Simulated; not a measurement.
# TePb: two normal modes frozen in, part 2 of 3

A grid of calculations on TePb (Fm-3m, No. 225; 2 atoms in the cell), to see where the energy is lowest and how it rises around there.

DFT PBE, scalar-relativistic, plane waves, PAW. The steps go on from the part before.

## 5. Normal modes

Input file input.yaml:

```yaml
crystal:
  lattice:
    - [0.0, 3.2847549634, 3.2847549634]
    - [3.2847549634, 0.0, 3.2847549634]
    - [3.2847549634, 3.2847549634, 0.0]
  atoms:
    - { symbol: Te, position: [0.5, 0.5, 0.5] }
    - { symbol: Pb, position: [0.0, 0.0, 0.0] }
basis:
  ecutwfc: 420
kpoints:
  mp_grid: { grid: [8, 8, 8] }
hamiltonian:
  xc: pbe
scf:
  occupations: { method: gaussian, width: 0.05 }
output:
  eigenvalues: true
phonons:
  method: fd
  supercell: [1, 1, 1]
  amplitude: 0.02
  eigenvectors: true
  dielectric: false
```

Started as:

```bash
$ dft run input.yaml --threads 1 --pin off --max-ram 2048MiB --backend cpu --events-out ev --progress --plain --runs-dir out
```

The program printed, cut to the lines that bear on the results:

```text
Warning: RAYON_NUM_THREADS=1 ignored (pool sized by the plan → 1); use --threads N
[...]
Pseudopotentials: kind: paw
Pseudopotential: Te, paw, valence charge 16, recommended cutoff 420 eV (normal), Te.paw
Pseudopotential: Pb, paw, valence charge 14, recommended cutoff 420 eV (normal), Pb.paw
Functional definition: PBE
[...]
Crystal: 2 atoms, lattice volume = 70.882 Å³
Basis set: ecut = 420 eV, 1411 PW (Γ), exchange–correlation on 64×64×64 points (8 copies of the dense FFT grid, shifted against one another)
[...]
WARN: the harmonic batch is taken at displacements of 0.01 Å and a dr2 threshold of 1.0e-9 eV from here on, in place of the typed 0.02 Å and 1.0e-9 eV, a step that its levels, its solves or its constants may not bear out (scf.occupations.method, Limitations); of what is allowed (1 % of a [...]
--- Phonons: 2 displaced members + reference (amplitude 0.005 Å, Σ member SCF iterations 12) ---
  symmetry images taken by strict's conditions (phonons.symmetry_images: auto; settled by no image being taken that strict refuses)
  ASR residual: 2.281e-4 → 0.000e0 eV/Å²; symmetrization residual: 3.998e-5 eV/Å²
  largest component of a force at the reference: 1.3e-29 eV/Å
  ASR residual per site (eV/Å²): 2.28e-4 1.35e-4
  Γ frequencies (cm⁻¹): 0.00 0.00 0.00 20.34 20.34 20.34
  density of states and harmonic sums: on the 16×16×16 q-mesh, interpolated from the force constants of a 1×1×1 supercell (no non-analytic term)
  largest difference from the sums on the solved wave vectors: F 1.13e0 eV, S 1.39e-3 and C_V 2.58e-4 eV/K
[...]
```

Run time: 60 s. Hardware: 1 thread of Intel Xeon Platinum 8488C (Sapphire Rapids), shared host; peak memory 0.43 GiB.

Wavenumbers in cm⁻¹, from the file of eigenvectors (i: imaginary; no LO–TO term): 1: 0, 2: 0, 3: 0, 4: 20, 5: 20, 6: 20. Three modes near zero are the rigid translations.

## 6. How far to go along the mode: mode 4 frozen in at +0.160 Å (largest displacement)

Input file input.yaml:

```yaml
crystal:
  lattice:
    - [0.0, 3.2847549634, 3.2847549634]
    - [3.2847549634, 0.0, 3.2847549634]
    - [3.2847549634, 3.2847549634, 0.0]
  atoms:
    - { symbol: Te, position: [0.4756450631, 0.5243549369, 0.5243549369] }
    - { symbol: Pb, position: [0.0149985036, -0.0149985036, -0.0149985036] }
basis:
  ecutwfc: 420
kpoints:
  mp_grid: { grid: [8, 8, 8] }
hamiltonian:
  xc: pbe
scf:
  occupations: { method: gaussian, width: 0.05 }
output:
  forces: true
  stress: true
  eigenvalues: true
```

Started as:

```bash
$ dft run input.yaml --threads 1 --pin off --max-ram 2048MiB --backend cpu --events-out ev --progress --plain --runs-dir out
```

The program printed, cut to the lines that bear on the results:

```text
Warning: RAYON_NUM_THREADS=1 ignored (pool sized by the plan → 1); use --threads N
[...]
[... 4 set-up lines as earlier in the session ...]
[...]
Crystal: 2 atoms, lattice volume = 70.882 Å³
[...]
  atom   2  Pb     0.25493588    -0.00000000     0.00000000
[...]
--- Stress (GPa, compression-positive) ---
        2.150614       0.000000       0.000000
        0.000000       0.008170       0.000000
        0.000000       0.000000       0.008170
  P = ⅓ Tr σ = 0.7223 GPa (7.223 kbar)
--- Band table (eV; the first three rows and the last of 59) ---
  k-point 0: bands = ["-28.0908", "-28.0821", "-28.0821", "-28.0776", "-28.0737", "-8.6867", "-8.6850", "-8.6824", "-8.6728", "-8.6728", "-3.7551", "2.2750", "6.6555", "6.8074", "6.8074", "11.6682", "11.6682", "12.0701", "13.8678"]
[...]
```

It took 8.5 s on 1 thread of Intel Xeon Platinum 8488C (Sapphire Rapids), shared host; peak memory 0.4 GiB.

## 7. Plan of the scan

The energy is mapped over two normal modes frozen in (zone-centre modes of the cell shown).

- amplitude of mode 4 (20 cm⁻¹), largest displacement: 11 values from −0.220 to 0.220 Å
- amplitude of mode 5 (20 cm⁻¹), largest displacement: 11 values from −0.220 to 0.220 Å

Nothing else is relaxed (the cell and all other modes fixed). Energies count from the relaxed high-symmetry cell. Points are written as (first, second).

Displacement patterns for an amplitude of 1 (Å):

```tsv
atom	x1	y1	z1	x2	y2	z2
Te1	1.000	0.000	0.000	0.000	1.000	0.000
Pb2	-0.616	0.000	0.000	0.000	-0.616	0.000
```

Below, 8 of the grid's runs; all are launched alike.

## 8. Point (−0.132 Å, −0.132 Å)

Edit input.yaml of step 6 so:

```diff
@@ -6,4 +6,4 @@
   atoms:
-    - { symbol: Te, position: [0.4756450631, 0.5243549369, 0.5243549369] }
-    - { symbol: Pb, position: [0.0149985036, -0.0149985036, -0.0149985036] }
+    - { symbol: Te, position: [0.5, 0.5, 0.459814354] }
+    - { symbol: Pb, position: [0.0, 0.0, 0.024747531] }
 basis:
```

Started as:

```bash
$ dft run input.yaml --threads 1 --pin off --max-ram 2048MiB --backend cpu --events-out ev --progress --plain --runs-dir out
```

The program printed, cut to the lines that bear on the results:

```text
Warning: RAYON_NUM_THREADS=1 ignored (pool sized by the plan → 1); use --threads N
[...]
[... 4 set-up lines as earlier in the session ...]
[...]
Crystal: 2 atoms, lattice volume = 70.882 Å³
[...]
  atom   2  Pb    -0.20397400    -0.20397400     0.00000000
[...]
--- Stress (GPa, compression-positive) ---
        1.437289       0.254714       0.000000
        0.254714       1.437289       0.000000
       -0.000000       0.000000      -0.010102
  P = ⅓ Tr σ = 0.9548 GPa (9.548 kbar)
--- Band table (eV; the first three rows and the last of 95) ---
  k-point 0: bands = ["-28.0981", "-28.0979", "-28.0924", "-28.0841", "-28.0814", "-8.6741", "-8.6724", "-8.6671", "-8.6618", "-8.6587", "-3.7747", "2.2944", "6.6154", "6.8228", "6.8245", "11.5899", "11.6348", "12.0469", "13.8525"]
[...]
```

It took 12 s on 1 thread of Intel Xeon Platinum 8488C (Sapphire Rapids), shared host; peak memory 0.44 GiB.

That is 26 meV from the zero.

## 9. Point (−0.044 Å, −0.044 Å)

Edit input.yaml of step 8 so:

```diff
@@ -6,4 +6,4 @@
   atoms:
-    - { symbol: Te, position: [0.5, 0.5, 0.459814354] }
-    - { symbol: Pb, position: [0.0, 0.0, 0.024747531] }
+    - { symbol: Te, position: [0.5, 0.5, 0.4866047847] }
+    - { symbol: Pb, position: [0.0, 0.0, 0.008249177] }
 basis:
@@ -20 +20,5 @@
   eigenvalues: true
+  write_density: true
+  write_potential: true
+  elf: true
+  volumetric_format: npy
```

Started as:

```bash
$ dft run input.yaml --threads 1 --pin off --max-ram 2048MiB --backend cpu --events-out ev --progress --plain --runs-dir out
```

The program printed, cut to the lines that bear on the results:

```text
Warning: RAYON_NUM_THREADS=1 ignored (pool sized by the plan → 1); use --threads N
[...]
[... 4 set-up lines as earlier in the session ...]
[...]
Crystal: 2 atoms, lattice volume = 70.882 Å³
[...]
  atom   2  Pb    -0.01660734    -0.01660734     0.00000000
[...]
--- Stress (GPa, compression-positive) ---
        0.156042       0.047500       0.000000
        0.047500       0.156042       0.000000
        0.000000       0.000000       0.000681
  P = ⅓ Tr σ = 0.1043 GPa (1.043 kbar)
--- Band table (eV; the first three rows and the last of 95) ---
  k-point 0: bands = ["-28.0548", "-28.0539", "-28.0503", "-28.0501", "-28.0489", "-8.7187", "-8.7182", "-8.7134", "-8.7127", "-8.7121", "-3.7016", "2.2284", "6.7481", "6.7715", "6.7716", "11.9024", "11.9091", "11.9604", "13.8580"]
[...]
```

Wall time 16 s (1 thread of Intel Xeon Platinum 8488C (Sapphire Rapids), shared host); peak memory 0.43 GiB.

The maps below are laid out on this run's own conventional cell (a, b, c = 4.645, 6.570, 4.645 Å).

Density in a lattice plane of the grid's cell (edges 4.65 and 4.65 Å, at 0.000 of the third edge), which holds Te and Pb.

Ten even steps from ' ' (0.04 e/Å³) to '@' (17.30 e/Å³):
```
==--::..                                  ..::--
::::....                                  ....::
....                                          ..
                                                
                                                
                                                
                        ..                      
                    ..::--::..                  
                  ..--**##**--..                
                  ::++%%@@%%++::                
                  ::==##%%##==::                
                  ..::==++==::..                
                    ....::....                  
                                                
                                                
                                                
......                                      ....
--::::..                                  ..::::
++==--..                                  ..--==
++++--::                                  ::--++
```
Columns run along the first of these edges and rows up along the second, over one cell in 24 and 20 even steps from the bottom left corner. Atoms in the plane (fractional): Te at (0.50, 0.49), Pb at (0.00, 0.01).

ELF in the same plane.

Ten even steps from ' ' (0.00) to '@' (0.67):
```
    ..==****++--::..............::--++****==..  
..::--++**++==--::::::::::::::::::--==++**++--::
++++****++==------==++******++==------==++****++
******++==----==++##%%@@@@@@%%##++==----==++****
++++====----==**%%@@@@@@@@@@@@@@%%**==----====++
----------==##@@@@@@%%%%%%%%%%@@@@@@##==--------
::::::::==##@@@@%%####**++**####%%@@@@##==::::::
......--**%%@@%%##**==::::::==**##%%@@%%**--....
  ..::==##@@@@%%**==..      ..==**%%@@@@##==::..
  ..::++%%@@@@##**--          --**##@@@@%%++::..
  ..::++%%@@@@##**--          --**##@@@@%%++::..
....::==##@@@@%%##++::..  ..::++##%%@@@@##==::..
::::::--++%%@@@@%%##++==--==++##%%@@@@%%++--::::
--------==++%%@@@@%%####**####%%@@@@%%++==------
++++====--==++%%@@@@@@%%%%%%@@@@@@%%++==--====++
****++++======++##%%@@@@@@@@@@%%##++======++++**
====++**++====--==++####%%####++==--====++**++==
....--++**++==--------======--------==++**++--..
      --****==--::..............::--==****--    
      --++**++==::....      ....::==++**++--    
```
Columns run along the first of these edges and rows up along the second, over one cell in 24 and 20 even steps from the bottom left corner. Atoms in the plane (fractional): Te at (0.50, 0.49), Pb at (0.00, 0.01).

Both are smooth fields of the valence electrons: close to the nuclei they are not physical.

Maxima of ELF outside the ion cores: 0.69 beside Te, off the lines to its neighbours, 1.4 Å from Te; 0.65 on the Te–Pb line, 1.3 Å from Te.

That is 0.9 meV from the zero.

## 10. Point (−0.132 Å, −0.044 Å)

Input file input.yaml:

```yaml
crystal:
  lattice:
    - [0.0, 3.2847549634, 3.2847549634]
    - [3.2847549634, 0.0, 3.2847549634]
    - [3.2847549634, 3.2847549634, 0.0]
  atoms:
    - { symbol: Te, position: [0.5133952153, 0.4866047847, 0.4732095694] }
    - { symbol: Pb, position: [-0.008249177, 0.008249177, 0.016498354] }
basis:
  ecutwfc: 420
kpoints:
  mp_grid: { grid: [8, 8, 8] }
hamiltonian:
  xc: pbe
scf:
  occupations: { method: gaussian, width: 0.05 }
output:
  forces: true
  stress: true
  eigenvalues: true
```

Started as:

```bash
$ dft run input.yaml --threads 1 --pin off --max-ram 2048MiB --backend cpu --events-out ev --progress --plain --runs-dir out
```

The program printed, cut to the lines that bear on the results:

```text
[...]
SCF converged after 6 iterations
Free energy (F): -18887.175004 eV
[...]
E sigma→0 (E₀):  -18887.175004 eV
Fermi energy:    8.362340 eV
[...]
--- Forces (eV/Å), atoms counted from 1 ---
  atom   1  Te     0.16219369     0.03568034     0.00000000
  atom   2  Pb    -0.16211310    -0.03564700     0.00000000
[...]
--- Stress (GPa, compression-positive) ---
        1.442034       0.111280       0.000000
        0.111280       0.160359       0.000000
        0.000000       0.000000       0.003309
  P = ⅓ Tr σ = 0.5352 GPa (5.352 kbar)
--- Band table (eV; the first three rows and the last of 150) ---
  k-point 0: bands = ["-28.0806", "-28.0747", "-28.0735", "-28.0703", "-28.0670", "-8.6941", "-8.6922", "-8.6892", "-8.6828", "-8.6822", "-3.7393", "2.2622", "6.6812", "6.7972", "6.7973", "11.7326", "11.7419", "12.0285", "13.8619"]
[...]
```

Wall time 21 s (1 thread of Intel Xeon Platinum 8488C (Sapphire Rapids), shared host); peak memory 0.51 GiB.

That is 11 meV from the zero.

## 11. Point (−0.132 Å, 0.000 Å)

Edit input.yaml of step 10 so:

```diff
@@ -6,4 +6,4 @@
   atoms:
-    - { symbol: Te, position: [0.5133952153, 0.4866047847, 0.4732095694] }
-    - { symbol: Pb, position: [-0.008249177, 0.008249177, 0.016498354] }
+    - { symbol: Te, position: [0.520092823, 0.479907177, 0.479907177] }
+    - { symbol: Pb, position: [-0.0123737655, 0.0123737655, 0.0123737655] }
 basis:
```

Started as:

```bash
$ dft run input.yaml --threads 1 --pin off --max-ram 2048MiB --backend cpu --events-out ev --progress --plain --runs-dir out
```

The program printed, cut to the lines that bear on the results:

```text
[...]
SCF converged after 6 iterations
Free energy (F): -18887.176196 eV
[...]
E sigma→0 (E₀):  -18887.176196 eV
Fermi energy:    8.355608 eV
[...]
--- Forces (eV/Å), atoms counted from 1 ---
  atom   1  Te     0.15602419    -0.00000000     0.00000000
  atom   2  Pb    -0.15593860     0.00000000     0.00000000
[...]
--- Stress (GPa, compression-positive) ---
        1.442205       0.000000       0.000000
        0.000000       0.005126      -0.000000
        0.000000      -0.000000       0.005126
  P = ⅓ Tr σ = 0.4842 GPa (4.842 kbar)
--- Band table (eV; the first three rows and the last of 59) ---
  k-point 0: bands = ["-28.0783", "-28.0709", "-28.0709", "-28.0690", "-28.0650", "-8.6973", "-8.6951", "-8.6927", "-8.6856", "-8.6856", "-3.7349", "2.2580", "6.6895", "6.7939", "6.7939", "11.7514", "11.7514", "12.0316", "13.8650"]
[...]
```

It took 11 s on 1 thread of Intel Xeon Platinum 8488C (Sapphire Rapids), shared host; peak memory 0.4 GiB.

That is 10 meV from the zero.

## 12. Point (−0.044 Å, 0.000 Å)

Edit input.yaml of step 11 so:

```diff
@@ -6,4 +6,4 @@
   atoms:
-    - { symbol: Te, position: [0.520092823, 0.479907177, 0.479907177] }
-    - { symbol: Pb, position: [-0.0123737655, 0.0123737655, 0.0123737655] }
+    - { symbol: Te, position: [0.5066976077, 0.4933023923, 0.4933023923] }
+    - { symbol: Pb, position: [-0.0041245885, 0.0041245885, 0.0041245885] }
 basis:
```

Started as:

```bash
$ dft run input.yaml --threads 1 --pin off --max-ram 2048MiB --backend cpu --events-out ev --progress --plain --runs-dir out
```

The program printed, cut to the lines that bear on the results:

```text
[...]
SCF converged after 6 iterations
Free energy (F): -18887.185698 eV
[...]
E sigma→0 (E₀):  -18887.185698 eV
Fermi energy:    8.342532 eV
[...]
--- Forces (eV/Å), atoms counted from 1 ---
  atom   1  Te     0.01378383    -0.00000000     0.00000000
  atom   2  Pb    -0.01372580     0.00000000     0.00000000
[...]
--- Stress (GPa, compression-positive) ---
        0.155460       0.000000       0.000000
        0.000000       0.000377       0.000000
        0.000000       0.000000       0.000377
  P = ⅓ Tr σ = 0.0521 GPa (0.521 kbar)
--- Band table (eV; the first three rows and the last of 59) ---
  k-point 0: bands = ["-28.0518", "-28.0507", "-28.0471", "-28.0471", "-28.0464", "-8.7226", "-8.7221", "-8.7176", "-8.7167", "-8.7167", "-3.6969", "2.2240", "6.7566", "6.7684", "6.7684", "11.9254", "11.9254", "11.9582", "13.8594"]
[...]
```

Run time: 16 s. Hardware: 1 thread of Intel Xeon Platinum 8488C (Sapphire Rapids), shared host; peak memory 0.4 GiB.

On the map this point reads 0.40 meV.

## 13. Point (−0.088 Å, −0.044 Å)

Edit input.yaml of step 12 so:

```diff
@@ -6,4 +6,4 @@
   atoms:
-    - { symbol: Te, position: [0.5066976077, 0.4933023923, 0.4933023923] }
-    - { symbol: Pb, position: [-0.0041245885, 0.0041245885, 0.0041245885] }
+    - { symbol: Te, position: [0.5066976077, 0.4933023923, 0.479907177] }
+    - { symbol: Pb, position: [-0.0041245885, 0.0041245885, 0.0123737655] }
 basis:
```

Started as:

```bash
$ dft run input.yaml --threads 1 --pin off --max-ram 2048MiB --backend cpu --events-out ev --progress --plain --runs-dir out
```

The program printed, cut to the lines that bear on the results:

```text
Warning: RAYON_NUM_THREADS=1 ignored (pool sized by the plan → 1); use --threads N
[...]
[... 4 set-up lines as earlier in the session ...]
[...]
Crystal: 2 atoms, lattice volume = 70.882 Å³
[...]
  atom   2  Pb    -0.06268899    -0.02449842     0.00000000
[...]
--- Stress (GPa, compression-positive) ---
        0.629861       0.086852       0.000000
        0.086852       0.157668       0.000000
        0.000000       0.000000       0.001567
  P = ⅓ Tr σ = 0.2630 GPa (2.630 kbar)
--- Band table (eV; the first three rows and the last of 150) ---
  k-point 0: bands = ["-28.0648", "-28.0618", "-28.0594", "-28.0585", "-28.0561", "-8.7085", "-8.7071", "-8.7033", "-8.7004", "-8.6997", "-3.7156", "2.2414", "6.7226", "6.7811", "6.7812", "11.8360", "11.8456", "11.9840", "13.8589"]
[...]
```

Run time: 35 s. Hardware: 1 thread of Intel Xeon Platinum 8488C (Sapphire Rapids), shared host; peak memory 0.5 GiB.

Energy on the map's scale: 3.5 meV.

## 14. The run at (−0.088 Å, 0.000 Å)

Edit input.yaml of step 13 so:

```diff
@@ -6,4 +6,4 @@
   atoms:
-    - { symbol: Te, position: [0.5066976077, 0.4933023923, 0.479907177] }
-    - { symbol: Pb, position: [-0.0041245885, 0.0041245885, 0.0123737655] }
+    - { symbol: Te, position: [0.5133952153, 0.4866047847, 0.4866047847] }
+    - { symbol: Pb, position: [-0.008249177, 0.008249177, 0.008249177] }
 basis:
```

Started as:

```bash
$ dft run input.yaml --threads 1 --pin off --max-ram 2048MiB --backend cpu --events-out ev --progress --plain --runs-dir out
```

The program printed, cut to the lines that bear on the results:

```text
[...]
SCF converged after 6 iterations
Free energy (F): -18887.183414 eV
[...]
E sigma→0 (E₀):  -18887.183414 eV
Fermi energy:    8.348146 eV
[...]
--- Forces (eV/Å), atoms counted from 1 ---
  atom   1  Te     0.05773254    -0.00000000     0.00000000
  atom   2  Pb    -0.05765590     0.00000000     0.00000000
[...]
--- Stress (GPa, compression-positive) ---
        0.629335       0.000000       0.000000
        0.000000       0.002033       0.000000
        0.000000       0.000000       0.002033
  P = ⅓ Tr σ = 0.2111 GPa (2.111 kbar)
--- Band table (eV; the first three rows and the last of 59) ---
  k-point 0: bands = ["-28.0622", "-28.0580", "-28.0565", "-28.0565", "-28.0537", "-8.7121", "-8.7105", "-8.7073", "-8.7038", "-8.7038", "-3.7111", "2.2371", "6.7310", "6.7779", "6.7779", "11.8572", "11.8572", "11.9858", "13.8615"]
[...]
```

Wall time 12 s (1 thread of Intel Xeon Platinum 8488C (Sapphire Rapids), shared host); peak memory 0.39 GiB.

Energy on the map's scale: 2.7 meV.

(Part 2 of 3 ends here.)
